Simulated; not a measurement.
## KAlO3: the effect of target pressure

The system is KAlO3.

```
K Al O
1.0
     3.86701    0.00000    0.00000
     0.00000    3.86701    0.00000
     0.00000    0.00000    3.86701
K Al O
1 1 3
Direct
  0.00000 0.00000 0.00000
  0.50000 0.50000 0.50000
  0.00000 0.50000 0.50000
  0.50000 0.00000 0.50000
  0.50000 0.50000 0.00000
```

The cell comes from a database or a generator and needn't be the stable form of this composition.

Alike in all runs:

| Quantity | Value |
| --- | --- |
| Program | unnamed code |
| Task | relaxation of cell and atoms |
| Functional | PBEsol |
| Potentials or basis | built-in PAW |
| Cutoff | 420 eV (not typed: the program's choice for these potentials) |
| k mesh | 7 × 7 × 7 |
| Occupations | fermi-dirac, width 0.05 eV |
| Spin | no spin polarisation |

Each run relaxes the cell or the atoms first.

**Question.** One run gave: relaxed volume 9.78 Å³/atom. Which target pressure did it use?
A. 20 GPa
B. 30 GPa
C. 10 GPa
D. 2 GPa
E. 5 GPa

**Answer.** A.

```tsv
target pressure	relaxed volume (Å³/atom)
0 GPa	11.02
2 GPa	10.85
5 GPa	10.63
10 GPa	10.31
20 GPa	9.78
30 GPa	9.36
```

Caveats: the plane-wave basis is chosen anew once the cell has moved, so the energies of steps on either side of that aren't comparable; the PAW data sets come from PBE, with cores solved anew for the run's functional, which leaves a small shift of forces and pressure; the volume moved by over 15 % (some runs).

Run times: 6 timed runs behind this (PBEsol cell relaxation; inputs of 5 atoms) took 5.5 to 6.3 s of wall time each (median 5.9 s), on 2 threads of Arm Neoverse V2. Launch command: `dft run input.yaml --threads 2 --pin off --max-ram 5632MiB --backend cpu --events-out ev --progress --plain --runs-dir out`. The hosts were shared, and the program was a development build.
